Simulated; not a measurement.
# MgB2: a listed cell, distorted in several ways

A set of self-consistent runs on MgB2 under moves of single atoms, random distortions, distortions that keep the symmetry, other functionals, to map its energy surface near the listed cell.

Computed with an electronic-structure code (DFT PBEsol, scalar-relativistic, plane waves, PAW, unless a step's input says otherwise).

3 further runs of the same task are left out: 1 that didn't finish, 2 set aside as unsound or not needed.

**1. The starting structure**

The structure is hexagonal, space group P6/mmm (No. 191). The conventional cell has a = 3.085 Å, b = 3.085 Å, c = 3.523 Å, α = 90.00°, β = 90.00°, γ = 120.00°. Mg (site symmetry 6/mmm) has 12 B at 2.51 Å as nearest neighbours. B (site symmetry -6m2) is surrounded by 3 B at 1.78 Å and 6 Mg at 2.51 Å.

Structure file:

```
CELL_PARAMETERS angstrom
3.08500 0.00000 0.00000
-1.54250 2.67169 0.00000
0.00000 0.00000 3.52300
ATOMIC_POSITIONS crystal
Mg 0.00000 0.00000 0.00000
B 0.33333 0.66667 0.50000
B 0.66667 0.33333 0.50000
```

The structure comes from the Crystallography Open Database.

**2. A random distortion, cell strained**

Against the listed cell: strain xx, yy, zz, yz, xz, xy = +2.2, +2.9, +3.0, +0.0, +0.3, +0.5 %; atoms moved by 0.03 Å root mean square, at most 0.04 Å.

The input, input.yaml:

```yaml
crystal:
  lattice:
    - [3.1534260212, 0.0153633035, 0.0081444019]
    - [-1.5634079995, 2.7427152873, -0.003324128]
    - [0.00930072, 0.00098644, 3.6283377]
  atoms:
    - { symbol: Mg, position: [-0.0053009084, 0.0062020692, -0.0054640931] }
    - { symbol: B, position: [0.3317579509, 0.6571820297, 0.5005109282] }
    - { symbol: B, position: [0.6735429574, 0.336615901, 0.5049531649] }
basis:
  ecutwfc: 420
kpoints:
  mp_grid: { grid: [14, 14, 10] }
hamiltonian:
  xc: pbesol
scf:
  occupations: { method: gaussian, width: 0.1 }
output:
  forces: true
  stress: true
  eigenvalues: true
```

Launch:

```sh
dft run input.yaml --threads 1 --pin off --max-ram 1331MiB --backend cpu --events-out ev --progress --plain --runs-dir out
```

The program printed, cut to the lines that bear on the results:

```text
Warning: RAYON_NUM_THREADS=1 ignored (pool sized by the plan → 1); use --threads N
[...]
Pseudopotentials: kind: paw
Pseudopotential: Mg, paw, valence charge 10, recommended cutoff 420 eV (normal), Mg.paw
Pseudopotential: B, paw, valence charge 3, recommended cutoff 420 eV (normal), B.paw
Functional definition: PBEsol
[...]
Crystal: 3 atoms, lattice volume = 31.468 Å³
Basis set: ecut = 420 eV, 575 PW (Γ), exchange–correlation on 48×48×50 points (8 copies of the dense FFT grid, shifted against one another)
Bands: 12, of which v1, the nominal top of the filled ones, is band 8 counted from 1 (7 counted from 0)
Symmetry: 1 space group operations
Space group: P1 (ITA 1), of the structure as read, at distance tolerance 3.2e-5 Å
k-points: 984 of 1960 (time reversal used)
[...]
SCF iter   1: F=—  HF=-2217.647704 eV  |F-HF|=—  |Δ(HF+E_count)|=         —  Δρ=3.86e-3  dr2=6.56e-3  ethr=1.77e-3  ⟨swp⟩=5.0  Hψ=61465  notcnv=0
[...]
SCF iter   6: F=-2217.646058 eV  HF=-2217.646058 eV  |F-HF|=2.05e-9  |Δ(HF+E_count)|=   2.44e-8  Δρ=3.38e-6  dr2=5.11e-9  ethr=6.25e-10  ⟨swp⟩=4.6  Hψ=41667  notcnv=0
[...]
SCF converged after 6 iterations
Free energy (F): -2217.646058 eV
[...]
E sigma→0 (E₀):  -2217.643949 eV
Entropy (-TS):   -0.004218 eV (-1.406 meV/atom)
Fermi energy:    8.293159 eV
[...]
--- Forces (eV/Å), atoms counted from 1 ---
  atom   1  Mg     0.13585271    -0.09391424     0.13325563
  atom   2  B     -0.06230624     0.13860432     0.06924451
  atom   3  B     -0.07354458    -0.04469272    -0.20249336
[...]
--- Stress (GPa, compression-positive) ---
      -12.833157      -1.434503      -0.145736
       -1.434503     -15.455081      -0.098665
       -0.145736      -0.098665     -10.036656
  P = ⅓ Tr σ = -12.7750 GPa (-127.750 kbar)
--- Band table (eV; the first three rows and the last of 984) ---
  k-point 0: bands = ["-66.6676", "-33.6108", "-33.6082", "-33.5920", "-3.6187", "5.5024", "8.4583", "8.8429", "9.6746", "13.9673", "14.5701", "15.6456"]
[...]
```

It took 52 s on 1 thread of an Arm CPU, shared host; peak memory 0.74 GiB.

**3. Changing settings: symmetry.detect false, occupations.method methfessel_paxton, occupations.width 0.025, accuracy medium, ecutwfc left out**

Changes to input.yaml since step 2:

```diff
@@ -9,4 +9,3 @@
     - { symbol: B, position: [0.6735429574, 0.336615901, 0.5049531649] }
-basis:
-  ecutwfc: 420
+  symmetry: { detect: false }
 kpoints:
@@ -16,6 +15,7 @@
 scf:
-  occupations: { method: gaussian, width: 0.1 }
+  occupations: { method: methfessel_paxton, width: 0.025 }
 output:
   forces: true
+  eigenvalues: true
   stress: true
-  eigenvalues: true
+accuracy: medium
```

Launch:

```sh
dft run input.yaml --threads 1 --pin off --max-ram 1331MiB --backend cpu --events-out ev --progress --plain --runs-dir out
```

The program printed, cut to the lines that bear on the results:

```text
Warning: RAYON_NUM_THREADS=1 ignored (pool sized by the plan → 1); use --threads N
[...]
[... 4 set-up lines as earlier in the session ...]
[...]
Crystal: 3 atoms, lattice volume = 31.468 Å³
Basis set: ecut = 420 eV, 575 PW (Γ), exchange–correlation on 48×48×50 points (8 copies of the dense FFT grid, shifted against one another)
Bands: 12, of which v1, the nominal top of the filled ones, is band 8 counted from 1 (7 counted from 0)
[... 1 set-up line as earlier in the session ...]
k-points: 984 of 1960 (time reversal used)
[...]
SCF iter   1: F=—  HF=-2217.645656 eV  |F-HF|=—  |Δ(HF+E_count)|=         —  Δρ=3.87e-3  dr2=6.49e-3  ethr=1.77e-3  ⟨swp⟩=5.7  Hψ=63499  notcnv=0
[...]
Free energy (F): -2217.643964 eV
[...]
E sigma→0 (E₀):  -2217.643965 eV
Entropy (-TS):   0.000004 eV (0.001 meV/atom)
Fermi energy:    8.301961 eV
Step filling:    the computed levels leave a gap of 0.0072 eV = 0.3 smearing widths at the electron count; against every level under it full and every level over it empty, smearing changes F+E_penalty+E_count by +0.015 meV and its σ→0 estimate by +0.014 meV
[...]
--- Forces (eV/Å), atoms counted from 1 ---
  atom   1  Mg     0.13578323    -0.09379711     0.13305786
  atom   2  B     -0.08827933     0.12223733     0.06910947
  atom   3  B     -0.04750184    -0.02844169    -0.20220730
[...]
--- Stress (GPa, compression-positive) ---
      -12.626645      -1.370158      -0.130114
       -1.370158     -15.444808      -0.117964
       -0.130114      -0.117964     -10.243845
  P = ⅓ Tr σ = -12.7718 GPa (-127.718 kbar)
--- Band table (eV; the first three rows and the last of 984) ---
  k-point 0: bands = ["-66.6660", "-33.6094", "-33.6063", "-33.5905", "-3.6190", "5.5019", "8.4590", "8.8414", "9.6745", "13.9675", "14.5694", "15.6450"]
[...]
```

Run time: 51 s. Hardware: 1 thread of an Arm CPU, shared host; peak memory 0.74 GiB.

```
    run     ending       energy change  pressure (GPa)  gap (eV)  force (eV/Å)  cycles  time
 step 2  converged                   0           -12.8      0.00          0.22       6  52 s
variant  converged  0.0 meV/atom (σ→0)           -12.8      0.00          0.21       6  51 s
```

Changing the use of symmetry and smearing leaves the energy as it was (0.0 meV/atom).

**4. Another functional, on a distorted cell: r2SCAN**

The change: strain xx, yy, zz, yz, xz, xy = +1.5, +1.5, -4.5, +0.0, +0.0, +0.0 %.

The input, input.yaml:

```yaml
crystal:
  lattice:
    - [3.1322012163, 0.0, 0.0]
    - [-1.5661006082, 2.7125658231, 0.0]
    - [0.0, 0.0, 3.3655219]
  atoms:
    - { symbol: Mg, position: [0.0, 0.0, 0.0] }
    - { symbol: B, position: [0.3333333333, 0.6666666667, 0.5] }
    - { symbol: B, position: [0.6666666667, 0.3333333333, 0.5] }
basis:
  ecutwfc: 500
kpoints:
  mp_grid: { grid: [15, 15, 12] }
hamiltonian:
  xc: r2scan
scf:
  occupations: { method: gaussian, width: 0.1 }
output:
  forces: true
  stress: true
  eigenvalues: true
  populations: true
```

Launch:

```sh
dft run input.yaml --threads 1 --pin off --max-ram 1331MiB --backend cpu --events-out ev --progress --plain --runs-dir out
```

The program printed, cut to the lines that bear on the results:

```text
Warning: RAYON_NUM_THREADS=1 ignored (pool sized by the plan → 1); use --threads N
[...]
[... 1 set-up line as earlier in the session ...]
Pseudopotential: Mg, paw, valence charge 10, recommended cutoff 500 eV (meta_gga), Mg.paw
Pseudopotential: B, paw, valence charge 3, recommended cutoff 500 eV (meta_gga), B.paw
Functional definition: r2SCAN
[...]
Crystal: 3 atoms, lattice volume = 28.594 Å³
Basis set: ecut = 500 eV, 733 PW (Γ), exchange–correlation on 96×96×100 points (64 copies of the dense FFT grid, shifted against one another)
Bands: 12, of which v1, the nominal top of the filled ones, is band 8 counted from 1 (7 counted from 0)
Symmetry: 24 space group operations
Space group: P6/mmm (ITA 191), of the structure as read, at distance tolerance 3.1e-5 Å
k-points: 189 of 2700
[...]
SCF converged after 6 iterations
Free energy (F): -2239.993733 eV
[...]
E sigma→0 (E₀):  -2239.992120 eV
Entropy (-TS):   -0.003226 eV (-1.075 meV/atom)
Fermi energy:    9.401693 eV
[...]
--- Forces (eV/Å), atoms counted from 1 ---
  atom   1  Mg     0.00000000     0.00000000     0.00000000
  atom   2  B      0.00000000    -0.00000000     0.00000000
  atom   3  B      0.00000000     0.00000000     0.00000000
[...]
--- Stress (GPa, compression-positive) ---
       -7.999921       0.000000       0.000000
        0.000000      -7.999921       0.000000
        0.000000       0.000000       9.564676
  P = ⅓ Tr σ = -2.1451 GPa (-21.451 kbar)
--- Band table (eV; the first three rows and the last of 189) ---
  k-point 0: bands = ["-68.6412", "-33.7399", "-33.7399", "-33.7369", "-3.8812", "6.9534", "9.4640", "9.4640", "12.4619", "15.4416", "15.4416", "16.9831"]
[...]
--- Löwdin populations: 3 sites ---
  site symbol       q [e]
     0     Mg      8.3077
     1      B      3.8122
     2      B      3.8122
  spilling = 0.004243 (of n_electrons = 16.000000)
```

It took 16 s on 1 thread of an Arm CPU, shared host; peak memory 0.44 GiB.

Per atom:

```
atom  Löwdin electrons
 Mg1              8.31
  B2              3.81
  B3              3.81
```

**5. Changed: mp_grid.shift [0.5, 0.5, 0.5]**

Changes to input.yaml since step 4:

```diff
@@ -12,3 +12,3 @@
 kpoints:
-  mp_grid: { grid: [15, 15, 12] }
+  mp_grid: { grid: [15, 15, 12], shift: [0.5, 0.5, 0.5] }
 hamiltonian:
@@ -19,4 +19,3 @@
   forces: true
+  eigenvalues: true
   stress: true
-  eigenvalues: true
-  populations: true
```

Launch:

```sh
dft run input.yaml --threads 1 --pin off --max-ram 1331MiB --backend cpu --events-out ev --progress --plain --runs-dir out
```

The program printed, cut to the lines that bear on the results:

```text
Warning: crystal.symmetry: narrowed to the stabiliser of the k-point mesh — unitary ops 24 → 8; excluded 16 operations that carry a point of the 15×15×12 mesh (shift [0.5, 0.5, 0.5]) off the mesh (the run samples exactly the mesh kpoints.mp_grid names, as under crystal.symmetry.detect: [...]
Warning: RAYON_NUM_THREADS=1 ignored (pool sized by the plan → 1); use --threads N
[...]
[... 4 set-up lines as earlier in the session ...]
[...]
Crystal: 3 atoms, lattice volume = 28.594 Å³
Basis set: ecut = 500 eV, 733 PW (Γ), exchange–correlation on 96×96×100 points (64 copies of the dense FFT grid, shifted against one another)
Bands: 12, of which v1, the nominal top of the filled ones, is band 8 counted from 1 (7 counted from 0)
Symmetry: 8 space group operations
k-points: 384 of 2700
[...]
SCF iter   1: F=—  HF=-2239.928315 eV  |F-HF|=—  |Δ(HF+E_count)|=         —  Δρ=7.66e-3  dr2=6.81e-3  dr2_τ=2.15e-1  ethr=1.77e-3  ⟨swp⟩=5.1  Hψ=26136  notcnv=0
[...]
SCF iter   6: F=-2239.993175 eV  HF=-2239.993175 eV  |F-HF|=1.51e-9  |Δ(HF+E_count)|=   3.31e-7  Δρ=5.06e-6  dr2=1.17e-8  dr2_τ=1.14e-10  ethr=6.25e-10  ⟨swp⟩=5.5  Hψ=21404  notcnv=0
[...]
SCF converged after 6 iterations
Free energy (F): -2239.993175 eV
[...]
E sigma→0 (E₀):  -2239.991691 eV
Entropy (-TS):   -0.002969 eV (-0.990 meV/atom)
Fermi energy:    9.398178 eV
[...]
--- Forces (eV/Å), atoms counted from 1 ---
  atom   1  Mg     0.00000000     0.00000000     0.00000000
  atom   2  B      0.02250691    -0.01299437     0.00000000
  atom   3  B     -0.02250691     0.01299437     0.00000000
[...]
--- Stress (GPa, compression-positive) ---
       -8.043517      -0.116982       0.000000
       -0.116982      -8.178596       0.000000
        0.000000       0.000000       9.745000
  P = ⅓ Tr σ = -2.1590 GPa (-21.590 kbar)
--- Band table (eV; the first three rows and the last of 384) ---
  k-point 0: bands = ["-68.6437", "-33.7432", "-33.7428", "-33.7396", "-3.8035", "6.8592", "9.1416", "9.3170", "12.6879", "15.4883", "15.6883", "17.1651"]
[...]
```

Wall time 25 s (1 thread of an Arm CPU, shared host); peak memory 0.52 GiB.

```
    run     ending  energy change  pressure (GPa)  gap (eV)  force (eV/Å)  cycles  time
 step 4  converged              0            -2.1      0.00          0.00       6  16 s
variant  converged  +0.2 meV/atom            -2.2      0.00          0.03       6  25 s
```

Changing the k-point mesh moves the energy by +0.2 meV/atom, and the largest force goes from 0.00 to 0.03 eV/Å. The energy is not variational in the mesh, so the sign tells nothing. Cost: 25 s against 16 s.

(Continued in part 2 of 2.)
